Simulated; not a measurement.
# Pd in [Kr] 4d10: an all-electron calculation

Aim: the levels, the sizes of the orbitals and the parts of the energy of neutral palladium.

The numbers are computed with a radial shooting solver on a logarithmic mesh, Libxc functionals (Dirac Kohn-Sham, PBE, spin-unpolarised, spherical densities, finite nucleus), except any that are marked as measured or tabulated.

## 1. The atom as given

| Quantity | Value |
| --- | --- |
| element | palladium (Z = 46) |
| charge | 0 |
| electrons | 46 |
| configuration | [Kr] 4d10 |
| nuclear rms radius | 4.5318 fm |

Outer shells as boxes (Hund's rule):

Pd
```
[Kr] core
4d [↑↓][↑↓][↑↓][↑↓][↑↓]
```

## 2. The calculation

Input:

```text
Z 46
configuration [Kr] 4d10
relativity Dirac
functional pbe,pbe
spin unpolarised
j_filling average
nucleus finite rms 4.5318 fm
c 137.035999084
```

Launch:

```bash
$ python run_ks.py task.json out
```

This one command runs every case of the session in turn.

Q: Predict the outcome of this run.

The runs gave:

```
                        quantity                   value
                    total energy     -5046.84357 hartree
exchange-correlation share of it                  2.86 %
                            −T/E                  1.0445
          highest occupied level        4d5/2, -3.881 eV
    most extended occupied level  4d5/2, <r> = 1.61 bohr
 radius at density 0.001 e/bohr³               4.08 bohr
    maxima of the radial density                       4
         ionisation energy, NIST         8.337 (exp.) eV
```

The radial density shows 4 maxima for 4 occupied principal shells. Relativity lifts −T/E to 1.044. The top level binds by 3.881 eV, 47 % of the NIST ionisation energy of 8.337 eV; the potential of a semilocal functional falls off too fast, so its top eigenvalue is too shallow. 

**Sources of the measured values.**

From NIST: ionisation energy of Pd 8.33684 eV.

Run time: the run behind this took 0.17 s of wall time on one thread of Arm Neoverse N1. The host was shared with other jobs.
